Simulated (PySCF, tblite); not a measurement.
# (S)-tert-butyl(4-chlorophenyl)(methyl)phosphine Borane (C₁₁H₁₉BClP): geometry, infrared bands, NMR shifts and electronic excitations

Wanted: the infrared bands, NMR shifts and electronic excitations of (S)-tert-butyl(4-chlorophenyl)(methyl)phosphine Borane (C₁₁H₁₉BClP) (`[BH3-][P@@+](C)(c1ccc(Cl)cc1)C(C)(C)C`), by calculation.

Computed with tblite 0.8.0 and PySCF 2.14.0, with density-fitted response routines of our own, on a single molecule in the gas phase. Atoms are numbered from 0 throughout.

## 1. The molecule as given

33 atoms, charge 0, multiplicity 1; geometry from: force field or distance geometry start.

Bonds of the start (Å): B0–P1 1.90, P1–C2 1.83, P1–C3 1.81, C3–C4 1.41, C4–C5 1.40, C5–C6 1.40, C6–Cl7 1.76, C6–C8 1.39, C8–C9 1.41, P1–C10 1.84, C10–C11 1.54, C10–C12 1.53, C10–C13 1.53, C9–C3 1.39, B0–H14 1.17, B0–H15 1.18, B0–H16 1.19, C2–H17 1.10, C2–H18 1.11, C2–H19 1.11, C4–H20 1.08, C5–H21 1.09, C8–H22 1.07, C9–H23 1.09, C11–H24 1.11, C11–H25 1.11, C11–H26 1.12, C12–H27 1.11, C12–H28 1.11, C12–H29 1.11 and more.

## 2. Relaxing the molecule with GFN2-xTB

The job: settings as JSON, then the geometry in Å.

```
{"job": {"kind": "relax", "xc": "GFN2-xTB", "basis": "xTB"}, "charge": 0, "multiplicity": 1}
B     -0.405600    -2.200700    -1.216700
P     -0.346500    -0.857900     0.130700
C     -0.619600    -1.758600     1.705900
C      1.301000    -0.109800     0.153600
C      1.864300     0.320300     1.377800
C      3.117700     0.932700     1.378700
C      3.822300     1.124800     0.181400
Cl     5.403600     1.896600     0.204400
C      3.263200     0.699800    -1.022900
C      1.997000     0.090300    -1.032800
C     -1.628300     0.438700    -0.118100
C     -1.560800     1.463200     1.030900
C     -1.380800     1.165600    -1.442100
C     -3.019400    -0.203100    -0.142500
H      0.534700    -2.897900    -1.117800
H     -0.421200    -1.694000    -2.281500
H     -1.400100    -2.847000    -1.077800
H      0.199200    -2.477200     1.873900
H     -0.677500    -1.042900     2.558200
H     -1.578300    -2.314700     1.650300
H      1.331600     0.207200     2.308900
H      3.548900     1.267400     2.320600
H      3.796600     0.863400    -1.941600
H      1.568400    -0.217400    -1.985200
H     -2.311400     2.272500     0.883800
H     -1.771300     0.983300     2.013700
H     -0.553600     1.947800     1.073200
H     -0.377100     1.649800    -1.454700
H     -2.137900     1.955900    -1.617000
H     -1.429500     0.457800    -2.297900
H     -3.098600    -0.941000    -0.964000
H     -3.808600     0.574000    -0.293000
H     -3.239400    -0.717100     0.818800
```

Run with:

```bash
OMP_NUM_THREADS=1 python probes_run.py task.json out
```

One launch serves the whole session: the jobs run in the order shown.

**Question.** This job is followed by: GFN2-xTB harmonic vibrations, gas phase; PBE0-D3(BJ)/def2-SVP geometry optimisation, gas phase; GIAO PBE0/pcSseg-1 NMR shielding, non-relativistic, gas phase; TDDFT wB97X-D/def2-SVPD, vertical, gas phase, core orbitals frozen in the response; GIAO mPW1PW91/pcSseg-1 NMR shielding, non-relativistic, gas phase. What will the session give for the following? strongest single infrared mode (GFN2-xTB); zero-point energy (GFN2-xTB); point group; rotational constants (main isotopes); 13C shifts against TMS (PBE0/pcSseg-1, means over atoms taken as alike); 1H shifts against TMS (PBE0/pcSseg-1, means over atoms taken as alike); 11B shifts against BF3·OEt2 (PBE0/pcSseg-1); 31P shifts against H3PO4 (PBE0/pcSseg-1); 35Cl shifts against HCl (PBE0/pcSseg-1); lowest singlet (wB97X-D/def2-SVPD); brightest single state of those computed; lowest triplet; range of the shift of Cl7.

**Answer**, as computed:

```
                                                               quantity                                            value
                              strongest single infrared mode (GFN2-xTB)                            2423 cm⁻¹, 219 km/mol
                                           zero-point energy (GFN2-xTB)                                   167.4 kcal/mol
                                                            point group                                               C1
                                   rotational constants (main isotopes)                             1.12, 0.27, 0.27 GHz
13C shifts against TMS (PBE0/pcSseg-1, means over atoms taken as alike)  149.1, 140.8, 134.0, 133.1, 31.1, 25.7, 6.3 ppm
 1H shifts against TMS (PBE0/pcSseg-1, means over atoms taken as alike)                 7.81, 7.50, 1.44, 1.02, 0.98 ppm
                            11B shifts against BF3·OEt2 (PBE0/pcSseg-1)                                        -48.7 ppm
                               31P shifts against H3PO4 (PBE0/pcSseg-1)                                          4.5 ppm
                                35Cl shifts against HCl (PBE0/pcSseg-1)                                          244 ppm
                               measured, and computed on the same scale                               P1 δ 25.4, 4.5 ppm
                                     lowest singlet (wB97X-D/def2-SVPD)                      5.24 eV (237 nm), f = 0.003
                               brightest single state of those computed                      state 6, 6.82 eV, f = 0.710
                                                         lowest triplet                                          3.96 eV
                                              range of the shift of Cl7                                   242 to 244 ppm
```

In words: Relaxing lowered the energy by 0.450 eV in 81 steps; the close pair that moved most is P1–C10, from 1.840 to 1.885 Å (GFN2-xTB). All 93 modes are real, so the xTB geometry is a minimum. The strongest single mode, at 2423 cm⁻¹, moves mainly H16. GFN2-xTB is a fitted tight-binding method: band positions and strengths are rough. Its intensities can rank the bands wrongly. The optimisation took 9 steps and gained 0.367 eV; among the close pairs (by a distance rule), B0–H14 changed most, from 1.166 to 1.225 Å (PBE0/def2-SVP). At PBE0/pcSseg-1: Shielding is most anisotropic at Cl7 (span 461 ppm, paramagnetic term -447 ppm). The one measured 31P shift is missed by -20.9 ppm (computed less measured, unscaled). Vibration, temperature and solvent are missing from the calculation, and it holds one conformer, so part of the miss against the measured shifts is not the functional's. NICS(1)zz of -26 ppm above the planar ring from C3 marks a diatropic (aromatic) ring current. The first singlet state (HOMO→LUMO+1 0.50, HOMO−1→LUMO 0.21) lies at 5.24 eV and is weak; of the 10 states computed, the strongest absorption comes from states 5 to 6 together at 6.82 eV. The lowest triplet lies 1.27 eV below the lowest singlet (triplets in Tamm-Dancoff, singlets in full TDDFT). Across the 2 runs the shift of Cl7 moves most, between 242 (mPW1PW91/pcSseg-1) and 244 ppm (PBE0/pcSseg-1).

**Sources of the measured values.**

From supporting information or article, doi 10.1039/d0cc05340f, for a solution: 31P shift of P1 in CDCl3 against 85 % H3PO4 25.4 ppm.

Wall time of the runs with 33 atoms in the input: mPW1PW91/pcSseg-1 NMR shielding in PySCF, 2.9 min; PBE0/pcSseg-1 NMR shielding in PySCF, 3.6 min; TDDFT wB97X-D/def2-SVPD in PySCF, 9.8 min; PBE0-D3(BJ)/def2-SVP geometry optimisation in PySCF, 16 min. They ran on one thread of Arm Neoverse V1. The times give a sense of scale, and aren't a controlled comparison. The hosts were shared, so the times are rough.
